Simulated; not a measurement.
# CuW: a trial structure relaxed, part 3 of 4

Where does this trial cell of CuW go when cell and atoms are let free, and does the end survive a random kick?

DFT PBE, scalar-relativistic, plane waves, PAW. Earlier steps stand in the parts before.

**8. Random kick, then relaxation**

Atoms are moved at random (σ = 0.1 Å a coordinate) and the cell is strained at random (σ = 1.5 % a component).

input.yaml reads:

```yaml
crystal:
  lattice:
    - [-1.3302532812, 2.2857272401, 0.0153756407]
    - [-0.0217513449, 0.0172313903, 4.5999900455]
    - [4.1735444329, 2.3912579719, -0.0105515209]
  atoms:
    - { symbol: Cu, position: [-0.0207862323, 0.0245604387, 0.3345720863] }
    - { symbol: Cu, position: [0.4937130255, -0.0065714977, 0.8574252296] }
    - { symbol: W, position: [0.5148081458, 0.4807601015, 0.4733899519] }
    - { symbol: W, position: [0.0122650611, 0.5012509576, 0.0012793988] }
basis:
  ecutwfc: 420
kpoints:
  mp_grid: { grid: [8, 6, 6] }
hamiltonian:
  xc: pbe
scf:
  occupations: { method: gaussian, width: 0.2 }
  lower_state_search: "off"
output:
  forces: true
  stress: true
  eigenvalues: true
relax:
  adjacent_minimum: "off"
  f_tol: 0.025
  max_steps: 60
  cell: { stress_tol: 0.25 }
```

Started as:

```bash
> dft run input.yaml --threads 1 --pin off --max-ram 2560MiB --backend cpu --events-out ev --progress --plain --runs-dir out
```

What it wrote:

```text
Warning: RAYON_NUM_THREADS=1 ignored (pool sized by the plan → 1); use --threads N
Engine: dft, x86_64-unknown-linux-gnu
Pseudopotentials: kind: paw
Pseudopotential: Cu, paw, valence charge 19, recommended cutoff 420 eV (normal), Cu.paw
Pseudopotential: W, paw, valence charge 14, recommended cutoff 420 eV (normal), W.paw
Functional definition: PBE
  parameter kappa = 0.804
  parameter beta = 0.06672455060314922
  exchange = pbe_x(kappa = kappa, mu = beta*pi^2/3)
  correlation = pbe_c(beta = beta)
Crystal: 4 atoms, lattice volume = 58.512 Å³
Basis set: ecut = 420 eV, 1135 PW (Γ), exchange–correlation on 36×64×72 points (8 copies of the dense FFT grid, shifted against one another)
Bands: 40, of which v1, the nominal top of the filled ones, is band 33 counted from 1 (32 counted from 0)
Symmetry: 1 space group operations
Space group: P1 (ITA 1), of the structure as read, at distance tolerance 3.9e-5 Å
k-points: 148 of 288 (time reversal used)
Non-local potential: Cu, projectors of the file, l = 0: 3, l = 1: 2, l = 2: 3, l = 3: 1
Non-local potential: W, projectors of the file, l = 0: 3, l = 1: 2, l = 2: 2, l = 3: 1
PAW form: soft (Blöchl's): semilocal exchange-correlation on the pseudo side does not see the compensation charge
PAW one-centre angular grid: Cu, 590 points (default); XC on 64 Gauss nodes
PAW one-centre angular grid: W, 590 points (default); XC on 64 Gauss nodes
Initial density: superposition of atomic densities (neutral atoms: chi_scale 0, normalization atom), corrected by the library's trained network
Initial wavefunctions: pseudopotential atomic-orbital guess
Functional: x = pbe(κ = 0.804, μ = 0.2195149727645171), c = pbe(β = 0.06672455060314922)
SCF iter   1: F=—  HF=-34017.981711 eV  |F-HF|=—  |Δ(HF+E_count)|=         —  Δρ=1.13e-2  dr2=4.79e-2  ethr=1.77e-3  ⟨swp⟩=4.9  Hψ=18430  notcnv=0
preconditioner: auto → Kerker (q_TF=auto, 2.784 Å⁻¹)  [metal: Δε(μ)=0.007 eV  Ē_g=6.052 eV  σ=0.200 eV  W_gap=0.02  n_scr=22 (ndim 8)  ℏωp=28.3 eV  f_vac=0.000  D(μ)=2.69/eV (n_scr^D=22)]
SCF iter   2: F=—  HF=-34017.978298 eV  |F-HF|=—  |Δ(HF+E_count)|=   3.41e-3  Δρ=5.44e-3  dr2=1.08e-2  ethr=7.26e-5  ⟨swp⟩=2.5  Hψ=10125  notcnv=0
SCF iter   3: F=—  HF=-34017.976861 eV  |F-HF|=—  |Δ(HF+E_count)|=   1.44e-3  Δρ=2.90e-3  dr2=3.68e-3  ethr=1.63e-5  ⟨swp⟩=2.7  Hψ=9473  notcnv=0
SCF iter   4: F=—  HF=-34017.976270 eV  |F-HF|=—  |Δ(HF+E_count)|=   5.91e-4  Δρ=5.08e-4  dr2=1.15e-4  ethr=5.58e-6  ⟨swp⟩=2.0  Hψ=7277  notcnv=0
SCF iter   5: F=—  HF=-34017.976280 eV  |F-HF|=—  |Δ(HF+E_count)|=   9.47e-6  Δρ=2.22e-4  dr2=2.39e-5  ethr=1.74e-7  ⟨swp⟩=2.0  Hψ=8111  notcnv=0
SCF iter   6: F=—  HF=-34017.976278 eV  |F-HF|=—  |Δ(HF+E_count)|=   1.20e-6  Δρ=1.12e-4  dr2=6.64e-6  ethr=3.62e-8  ⟨swp⟩=2.0  Hψ=7899  notcnv=0
SCF iter   7: F=—  HF=-34017.976278 eV  |F-HF|=—  |Δ(HF+E_count)|=   6.22e-7  Δρ=3.44e-5  dr2=8.11e-7  ethr=1.01e-8  ⟨swp⟩=2.0  Hψ=8865  notcnv=0
SCF iter   8: F=-34017.976278 eV  HF=-34017.976278 eV  |F-HF|=4.16e-8  |Δ(HF+E_count)|=   3.41e-8  Δρ=7.89e-6  dr2=5.41e-8  ethr=1.52e-10  ⟨swp⟩=6.9  Hψ=25483  notcnv=0
SCF 1 converged in 8 iterations: F = -34017.976278 eV  dr2 = 5.41e-8
relax step   1: F+E_penalty+E_count = -34017.97627768 eV  Δ(F+E_penalty+E_count) = +0.000e0 eV  max|allowed force component| = 2.399e0 eV/Å  Δτ_max = 0.0000 Å  P = +1.934 GPa  Ω = 58.512 Å³  (8 SCF iters, dr2 threshold 1.00e-7 eV, accepted)
Crystal: 4 atoms, lattice volume = 56.824 Å³
Basis set: ecut = 420 eV, 1113 PW (Γ), exchange–correlation on 36×64×72 points (8 copies of the dense FFT grid, shifted against one another)
Initial density: handed on by an earlier stage of this run
Initial wavefunctions: those handed on with the density
iter 1 solved again at ethr=6.16e-4 eV; its pass at ethr=3.10e-3 eV (dr2=4.07e-1 eV) is discarded
SCF iter   1: F=—  HF=-34018.238566 eV  |F-HF|=—  |Δ(HF+E_count)|=         —  Δρ=2.61e-2  dr2=4.12e-1  ethr=6.16e-4  ⟨swp⟩=1.0  Hψ=25307  notcnv=0
preconditioner: auto → Kerker (q_TF=auto, 2.797 Å⁻¹)  [metal: Δε(μ)=0.005 eV  Ē_g=6.174 eV  σ=0.200 eV  W_gap=0.02  n_scr=22 (ndim 8)  ℏωp=28.7 eV  f_vac=0.000  D(μ)=2.85/eV (n_scr^D=26)]
SCF iter   2: F=—  HF=-34018.185898 eV  |F-HF|=—  |Δ(HF+E_count)|=   5.27e-2  Δρ=1.28e-2  dr2=1.41e-1  ethr=6.16e-4  ⟨swp⟩=1.0  Hψ=5920  notcnv=0
SCF iter   3: F=—  HF=-34018.159761 eV  |F-HF|=—  |Δ(HF+E_count)|=   2.61e-2  Δρ=8.10e-3  dr2=3.25e-2  ethr=2.13e-4  ⟨swp⟩=2.0  Hψ=8371  notcnv=0
SCF iter   4: F=—  HF=-34018.152985 eV  |F-HF|=—  |Δ(HF+E_count)|=   6.78e-3  Δρ=1.38e-3  dr2=9.51e-4  ethr=4.93e-5  ⟨swp⟩=2.0  Hψ=8126  notcnv=0
SCF iter   5: F=—  HF=-34018.152828 eV  |F-HF|=—  |Δ(HF+E_count)|=   1.57e-4  Δρ=3.67e-4  dr2=9.55e-5  ethr=1.44e-6  ⟨swp⟩=2.2  Hψ=8870  notcnv=0
SCF iter   6: F=—  HF=-34018.152807 eV  |F-HF|=—  |Δ(HF+E_count)|=   2.18e-5  Δρ=1.95e-4  dr2=1.58e-5  ethr=1.45e-7  ⟨swp⟩=2.0  Hψ=7721  notcnv=0
SCF iter   7: F=—  HF=-34018.152805 eV  |F-HF|=—  |Δ(HF+E_count)|=   1.90e-6  Δρ=1.58e-4  dr2=1.12e-5  ethr=2.39e-8  ⟨swp⟩=2.0  Hψ=10570  notcnv=0
SCF iter   8: F=—  HF=-34018.152803 eV  |F-HF|=—  |Δ(HF+E_count)|=   1.61e-6  Δρ=5.85e-5  dr2=1.68e-6  ethr=1.70e-8  ⟨swp⟩=2.2  Hψ=7079  notcnv=0
SCF iter   9: F=-34018.152803 eV  HF=-34018.152803 eV  |F-HF|=1.71e-7  |Δ(HF+E_count)|=   4.65e-7  Δρ=1.44e-5  dr2=1.19e-7  ethr=6.06e-10  ⟨swp⟩=6.5  Hψ=23604  notcnv=0
SCF 2 converged in 9 iterations: F = -34018.152803 eV  dr2 = 1.19e-7
relax step   2: F+E_penalty+E_count = -34018.15280256 eV  Δ(F+E_penalty+E_count) = -1.765e-1 eV  max|allowed force component| = 2.190e0 eV/Å  Δτ_max = 0.1949 Å  P = +5.787 GPa  Ω = 56.824 Å³  energy of the carried Pulay correction = +8.489e-4 eV  (9 SCF iters, dr2 threshold 4.00e-7 eV, accepted)
Crystal: 4 atoms, lattice volume = 58.122 Å³
Basis set: ecut = 420 eV, 1147 PW (Γ), exchange–correlation on 36×64×72 points (8 copies of the dense FFT grid, shifted against one another)
iter 1 solved again at ethr=1.78e-4 eV; its pass at ethr=3.10e-3 eV (dr2=1.17e-1 eV) is discarded
SCF iter   1: F=—  HF=-34018.380660 eV  |F-HF|=—  |Δ(HF+E_count)|=         —  Δρ=1.55e-2  dr2=1.18e-1  ethr=1.78e-4  ⟨swp⟩=1.4  Hψ=31048  notcnv=0
preconditioner: auto → Kerker (q_TF=auto, 2.787 Å⁻¹)  [metal: Δε(μ)=0.014 eV  Ē_g=6.122 eV  σ=0.200 eV  W_gap=0.04  n_scr=18 (ndim 8)  ℏωp=28.4 eV  f_vac=0.000  D(μ)=3.01/eV (n_scr^D=30)]
SCF iter   2: F=—  HF=-34018.361545 eV  |F-HF|=—  |Δ(HF+E_count)|=   1.91e-2  Δρ=8.90e-3  dr2=4.39e-2  ethr=1.78e-4  ⟨swp⟩=1.0  Hψ=5920  notcnv=0
SCF iter   3: F=—  HF=-34018.350969 eV  |F-HF|=—  |Δ(HF+E_count)|=   1.06e-2  Δρ=3.07e-3  dr2=4.29e-3  ethr=6.65e-5  ⟨swp⟩=2.0  Hψ=8424  notcnv=0
SCF iter   4: F=—  HF=-34018.350045 eV  |F-HF|=—  |Δ(HF+E_count)|=   9.24e-4  Δρ=8.70e-4  dr2=2.78e-4  ethr=6.50e-6  ⟨swp⟩=2.1  Hψ=8413  notcnv=0
SCF iter   5: F=—  HF=-34018.349983 eV  |F-HF|=—  |Δ(HF+E_count)|=   6.19e-5  Δρ=1.24e-4  dr2=1.34e-5  ethr=4.22e-7  ⟨swp⟩=2.2  Hψ=8792  notcnv=0
SCF iter   6: F=—  HF=-34018.349982 eV  |F-HF|=—  |Δ(HF+E_count)|=   5.47e-7  Δρ=4.79e-5  dr2=1.30e-6  ethr=2.03e-8  ⟨swp⟩=2.0  Hψ=8729  notcnv=0
SCF iter   7: F=—  HF=-34018.349982 eV  |F-HF|=—  |Δ(HF+E_count)|=   8.84e-8  Δρ=4.99e-5  dr2=1.33e-6  ethr=6.06e-10  ⟨swp⟩=7.0  Hψ=27836  notcnv=0
SCF iter   8: F=-34018.349982 eV  HF=-34018.349982 eV  |F-HF|=1.22e-7  |Δ(HF+E_count)|=   1.96e-7  Δρ=1.41e-5  dr2=7.46e-8  ethr=6.06e-10  ⟨swp⟩=3.3  Hψ=23899  notcnv=0
SCF 3 converged in 8 iterations: F = -34018.349982 eV  dr2 = 7.46e-8
relax step   3: F+E_penalty+E_count = -34018.34998170 eV  Δ(F+E_penalty+E_count) = -1.972e-1 eV  max|allowed force component| = 3.281e-1 eV/Å  Δτ_max = 0.1063 Å  P = -0.893 GPa  Ω = 58.122 Å³  energy of the carried Pulay correction = +1.939e-4 eV  (8 SCF iters, dr2 threshold 4.00e-7 eV, accepted)
[... 11 lines left out ...]
relax step   4: F+E_penalty+E_count = -34018.36763601 eV  Δ(F+E_penalty+E_count) = -1.765e-2 eV  max|allowed force component| = 5.776e-2 eV/Å  Δτ_max = 0.0134 Å  P = +0.632 GPa  Ω = 57.721 Å³  energy of the carried Pulay correction = +3.947e-4 eV  (6 SCF iters, dr2 threshold 4.00e-7 eV, accepted)
[... 12 lines left out ...]
relax step   5: F+E_penalty+E_count = -34018.38977312 eV  Δ(F+E_penalty+E_count) = -2.214e-2 eV  max|allowed force component| = 8.756e-2 eV/Å  Δτ_max = 0.0621 Å  P = +0.467 GPa  Ω = 57.705 Å³  energy of the carried Pulay correction = +4.028e-4 eV  (7 SCF iters, dr2 threshold 4.00e-7 eV, accepted)
[... 11 lines left out ...]
relax step   6: F+E_penalty+E_count = -34018.38819564 eV  Δ(F+E_penalty+E_count) = +1.577e-3 eV  max|allowed force component| = 1.870e-2 eV/Å  Δτ_max = 0.0418 Å  P = -1.203 GPa  Ω = 58.114 Å³  energy of the carried Pulay correction = +1.982e-4 eV  (6 SCF iters, dr2 threshold 4.00e-7 eV, rejected (line search))
[... 14 lines left out ...]
relax step   7: F+E_penalty+E_count = -34018.39528367 eV  Δ(F+E_penalty+E_count) = -5.511e-3 eV  max|allowed force component| = 1.778e-2 eV/Å  Δτ_max = 0.0109 Å  P = +0.216 GPa  Ω = 57.703 Å³  energy of the carried Pulay correction = +4.038e-4 eV  (10 SCF iters, accepted)
[... 12 lines left out ...]
relax step   8: F+E_penalty+E_count = -34018.39601145 eV  Δ(F+E_penalty+E_count) = -7.278e-4 eV  max|allowed force component| = 4.787e-3 eV/Å  Δτ_max = 0.0140 Å  P = +0.039 GPa  Ω = 57.783 Å³  energy of the carried Pulay correction = +3.634e-4 eV  (6 SCF iters, dr2 threshold 4.00e-7 eV, accepted)
Initial wavefunctions: pseudopotential atomic-orbital guess (no wavefunctions were taken with the density)
iter 1 solved again at ethr=5.00e-8 eV; its pass at ethr=3.10e-3 eV (dr2=3.30e-5 eV) is discarded
SCF iter   1: F=—  HF=-34018.394880 eV  |F-HF|=—  |Δ(HF+E_count)|=         —  Δρ=7.50e-4  dr2=8.24e-6  ethr=5.00e-8  ⟨swp⟩=3.1  Hψ=34512  notcnv=0
preconditioner: auto → Kerker (q_TF=auto, 2.789 Å⁻¹)  [metal: Δε(μ)=0.009 eV  Ē_g=6.131 eV  σ=0.200 eV  W_gap=0.03  n_scr=20 (ndim 8)  ℏωp=28.5 eV  f_vac=0.000  D(μ)=2.77/eV (n_scr^D=22)]
SCF iter   2: F=—  HF=-34018.395510 eV  |F-HF|=—  |Δ(HF+E_count)|=   6.30e-4  Δρ=3.91e-4  dr2=4.69e-6  ethr=1.25e-8  ⟨swp⟩=2.1  Hψ=7706  notcnv=0
SCF iter   3: F=—  HF=-34018.395717 eV  |F-HF|=—  |Δ(HF+E_count)|=   2.08e-4  Δρ=6.85e-5  dr2=1.77e-7  ethr=7.10e-9  ⟨swp⟩=2.5  Hψ=8045  notcnv=0
SCF iter   4: F=—  HF=-34018.395723 eV  |F-HF|=—  |Δ(HF+E_count)|=   5.76e-6  Δρ=4.38e-6  dr2=6.48e-9  ethr=2.68e-10  ⟨swp⟩=2.0  Hψ=10827  notcnv=0
SCF iter   5: F=—  HF=-34018.395723 eV  |F-HF|=—  |Δ(HF+E_count)|=   1.40e-8  Δρ=3.57e-6  dr2=1.54e-9  ethr=9.82e-12  ⟨swp⟩=2.0  Hψ=10800  notcnv=0
SCF iter   6: F=-34018.395723 eV  HF=-34018.395723 eV  |F-HF|=7.28e-11  |Δ(HF+E_count)|=   1.10e-8  Δρ=6.41e-7  dr2=1.44e-10  ethr=1.52e-12  ⟨swp⟩=4.0  Hψ=18882  notcnv=0
SCF 9 converged in 6 iterations: F = -34018.395723 eV  dr2 = 1.44e-10
relax step   9: F+E_penalty+E_count = -34018.39572326 eV  Δ(F+E_penalty+E_count) = +2.882e-4 eV  max|allowed force component| = 4.802e-3 eV/Å  Δτ_max = 0.0000 Å  P = +0.050 GPa  Ω = 57.783 Å³  stress off target by 2.20e-1 GPa  SCF on the basis re-selected at this cell (its energy is not comparable with the rows above)  (6 SCF iters)
basis re-selected at this cell: Δ(F+E_penalty+E_count) = +2.882e-4 eV, ΔP = +0.011 GPa vs the last step (what re-selecting the basis moved, of the pressure what is left beyond the Pulay correction that the steps carried, after the strain that the cell walked since its last selection, with what the two solves' SCF thresholds leave and, on support functions, any second-order correction that the steps lacked; it is no measure of the basis error at this ecutwfc). This SCF's stress stands 2.20e-1 GPa from its target on what of the cell is left free (relax.cell.stress_tol is 2.50e-1 GPa) and its largest allowed force component is 4.80e-3 eV/Å (relax.f_tol is 2.50e-2 eV/Å): within both
SCF converged after 6 iterations
Free energy (F): -34018.395723 eV
Harris-Foulkes:  -34018.395723 eV  (|F-HF|=7.28e-11)
Internal energy: -34018.340399 eV  (E = F + TS)
E sigma→0 (E₀):  -34018.368061 eV
Entropy (-TS):   -0.055324 eV (-13.831 meV/atom)
Fermi energy:    19.067982 eV
--- Per-component energies (eV) ---
  E_band       = -896.604827
  E_kinetic    = 1496.869728
  E_local      = -10204.254008  (includes V_loc(G=0)·N_el)
  E_nonlocal   = 776.038565
  E_hartree    = 4442.590130
  E_xc         = -712.174108
  E_vxc        = -707.713697  (∫ρ·V_xc dr)
  E_paw        = -20444.996759  (= ΣΔE_a)
  E_vpaw       = -1142.724707  (= ΣTr[D̂ρ^β])
  E_aug_tail   = 0.000425  (compensation charges beyond the density's cutoff)
  E_ewald      = -9372.414371
  E_smearing   = -0.055324  (= −TS)
  E_closure    = 0.000000  (closes the sum)
  Σ components = -34018.395723   (vs F -34018.395723, Δ=0.00e0)
--- Forces (eV/Å), atoms counted from 1 ---
  atom   1  Cu     0.00397329     0.00415333     0.00138626
  atom   2  Cu    -0.00006448    -0.00102306     0.00113748
  atom   3  W     -0.00480223    -0.00142724    -0.00103493
  atom   4  W      0.00089348    -0.00170513    -0.00148885
  max |Σ_I F_I| component: 2.10e-6 eV/Å
--- Stress (GPa, compression-positive) ---
        0.071113      -0.181072       0.008535
       -0.181072      -0.000776      -0.001073
        0.008535      -0.001073       0.079455
  P = ⅓ Tr σ = 0.0499 GPa (0.499 kbar)
--- Band table (eV; the first three rows and the last of 148) ---
  k-point 0: bands = ["-93.8830", "-93.8796", "-54.7686", "-54.6486", "-51.3181", "-51.3139", "-51.2273", "-51.1915", "-51.1802", "-51.1718", "-19.6520", "-19.1901", "-18.9978", "-18.3920", "-18.3722", "-18.1304", "9.8621", "13.5235", "13.7375", "14.5831", "14.6277", "15.6570", "16.0303", "16.0509", "16.1240", "16.2540", "16.3085", "16.3621", "16.4755", "16.8517", "16.9315", "17.4350", "18.5367", "19.5230", "20.3879", "21.8846", "22.1953", "22.7555", "24.2840", "25.8995"]
  k-point 1: bands = ["-93.8827", "-93.8798", "-54.7606", "-54.6567", "-51.3178", "-51.3142", "-51.2247", "-51.1935", "-51.1798", "-51.1728", "-19.5671", "-19.1774", "-19.0109", "-18.4404", "-18.3803", "-18.1729", "10.1063", "13.5721", "13.7292", "14.5439", "14.7509", "15.6434", "15.9296", "16.1094", "16.1685", "16.1805", "16.3537", "16.4025", "16.4283", "16.5482", "16.8632", "17.4579", "18.2545", "19.7706", "20.4281", "21.9233", "22.4213", "22.8143", "23.8964", "25.5534"]
  k-point 2: bands = ["-93.8821", "-93.8805", "-54.7388", "-54.6788", "-51.3170", "-51.3149", "-51.2177", "-51.1995", "-51.1787", "-51.1749", "-19.3314", "-19.1427", "-19.0466", "-18.6680", "-18.3474", "-18.2415", "10.7868", "12.8372", "14.2284", "14.6034", "15.0831", "15.5978", "15.7456", "15.9218", "16.2144", "16.2662", "16.2905", "16.3560", "16.4916", "16.5631", "16.7165", "17.5977", "17.6389", "19.3117", "20.7835", "22.0353", "22.3923", "22.9576", "23.5280", "25.3952"]
  k-point 147: bands = ["-93.8796", "-93.8776", "-54.6481", "-54.5889", "-51.3138", "-51.3116", "-51.2233", "-51.2193", "-51.2064", "-51.1886", "-19.7158", "-19.6350", "-18.9990", "-18.9207", "-18.8913", "-18.4118", "13.5615", "13.7245", "13.7256", "14.0619", "15.1940", "15.2442", "15.2614", "15.2792", "16.0478", "16.3490", "16.8386", "16.9649", "17.0524", "17.3101", "19.1474", "19.6310", "19.8971", "20.3258", "20.6935", "21.3063", "21.3400", "22.7934", "24.4584", "25.3489"]
--- Relaxed structure (8 steps of the walk, 7 accepted, 1 SCFs on fresh bases) ---
  F+E_penalty+E_count = -34018.39572326 eV   max|allowed force component| = 4.802e-3 eV/Å   (the final SCF, on the basis selected at the relaxed cell)
  cell:  # Å, volume = 57.7834 Å³
    - [-1.4405457059166793, 2.2198898293459117, 7.121767208462075e-5]
    - [-0.001058377198067742, -0.00036415055556391143, 4.50957690840119]
    - [4.334842276126573, 2.2148636936860773, 0.0007070909838353037]
  atoms:
    - { symbol: Cu, position: [-0.024801985898460634, -2.172136467441438e-5, 0.3243397455667509] }
    - { symbol: Cu, position: [0.47582953623369145, -1.218897486708216e-5, 0.82445533618083] }
    - { symbol: W, position: [0.5242526016825526, 0.5000110899285087, 0.5089380924986655] }
    - { symbol: W, position: [0.024719848082217145, 0.500022820511033, 0.008933492353753682] }
```

Wall time 4.8 min (1 thread of Intel Xeon Platinum 8259CL at 2.50GHz (Skylake/Cascade Lake), shared host); peak memory 0.59 GiB.

The steps of the relaxation:

| step | energy from step 1 (eV/cell) | largest force component (eV/Å) | pressure (GPa) | volume (Å³) |
| --- | --- | --- | --- | --- |
| 1 | 0.0000 | 2.3995 | 1.93 | 58.51 |
| 2 | -0.1765 | 2.1903 | 5.79 | 56.82 |
| 3 | -0.3737 | 0.3281 | -0.89 | 58.12 |
| 4 | -0.3914 | 0.0578 | 0.63 | 57.72 |
| 5 | -0.4135 | 0.0876 | 0.47 | 57.70 |
| 6 | -0.4119 | 0.0187 | -1.20 | 58.11 |
| 7 | -0.4190 | 0.0178 | 0.22 | 57.70 |
| 8 | -0.4197 | 0.0048 | 0.04 | 57.78 |
| 9 | -0.4194 | 0.0048 | 0.05 | 57.78 |

Step 1 is the start. Step 9 repeats the geometry before it on a plane-wave basis chosen anew for that cell, so its energy need not be comparable with the rows above. Step 6 was tried and not accepted.

|  | before | after | change |
| --- | --- | --- | --- |
| a (Å) | 2.645 | 2.646 | +0.1 % |
| b (Å) | 4.600 | 4.510 | -2.0 % |
| c (Å) | 4.810 | 4.868 | +1.2 % |
| α (°) | 90.25 | 90.01 | -0.3 % |
| β (°) | 90.39 | 95.92 | +6.1 % |
| γ (°) | 89.35 | 90.00 | +0.7 % |
| volume (Å³/atom) | 14.63 | 14.45 | -1.2 % |
| shortest distance (Å) | 2.510 | 2.646 | +5.4 % |
| space group (0.01 Å) | P1 | Pm | changed |

Against the unmoved cell on the same mesh the energy changed by -14.0 meV/atom and the volume by +0.0 %. At a tolerance of 0.1 Å, which suits this loose relaxation, its space group is Amm2. The end is relaxed again on a finer mesh, to see whether the gain is real. In a metal a coarse mesh leaves noise of tens of meV/atom between unlike cells.

**9. The kicked end on a coarse mesh**

The end of the kicked run is made exact in the group found at a tolerance of 0.05 Å and reduced to its primitive cell.

input.yaml reads:

```yaml
crystal:
  lattice:
    - [4.5095770473, 0.0, 0.0]
    - [0.0, 1.443847551, 2.2186357635]
    - [0.0, -1.443847551, 2.2186357635]
  atoms:
    - { symbol: Cu, position: [0.0, 0.3512049183, 0.3512049183] }
    - { symbol: W, position: [0.5, 0.9844495676, 0.9844495676] }
basis:
  ecutwfc: 420
kpoints:
  mp_grid: { grid: [4, 8, 8] }
hamiltonian:
  xc: pbe
scf:
  occupations: { method: gaussian, width: 0.1 }
  lower_state_search: "off"
output:
  forces: true
  stress: true
  eigenvalues: true
```

Started as:

```bash
> dft run input.yaml --threads 1 --pin off --max-ram 2560MiB --backend cpu --events-out ev --progress --plain --runs-dir out
```

What it wrote, cut to the lines that bear on the results:

```text
Warning: RAYON_NUM_THREADS=1 ignored (pool sized by the plan → 1); use --threads N
[...]
Pseudopotentials: kind: paw
Pseudopotential: Cu, paw, valence charge 19, recommended cutoff 420 eV (normal), Cu.paw
Pseudopotential: W, paw, valence charge 14, recommended cutoff 420 eV (normal), W.paw
Functional definition: PBE
[...]
Crystal: 2 atoms, lattice volume = 28.892 Å³
[...]
Entropy (-TS):   -0.008215 eV (-4.108 meV/atom)
Fermi energy:    19.074029 eV
[...]
--- Forces (eV/Å), atoms counted from 1 ---
  atom   1  Cu     0.00000000     0.00000000    -0.02768254
  atom   2  W      0.00000000     0.00000000     0.02768107
[...]
--- Stress (GPa, compression-positive) ---
        0.161290       0.000000       0.000000
        0.000000      -0.548627       0.000000
        0.000000       0.000000       0.775978
  P = ⅓ Tr σ = 0.1295 GPa (1.295 kbar)
--- Band table (eV; the first three rows and the last of 63) ---
[... band rows left out ...]
[...]
```

Wall time 4 s (1 thread of Intel Xeon Platinum 8259CL at 2.50GHz (Skylake/Cascade Lake), shared host); peak memory 0.4 GiB.

From the probe: pressure 0.1 GPa, largest force 0.03 eV/Å, gap on this mesh none (metal). The relaxation goes to the converged mesh at once.

(Part 3 of 4 ends here.)
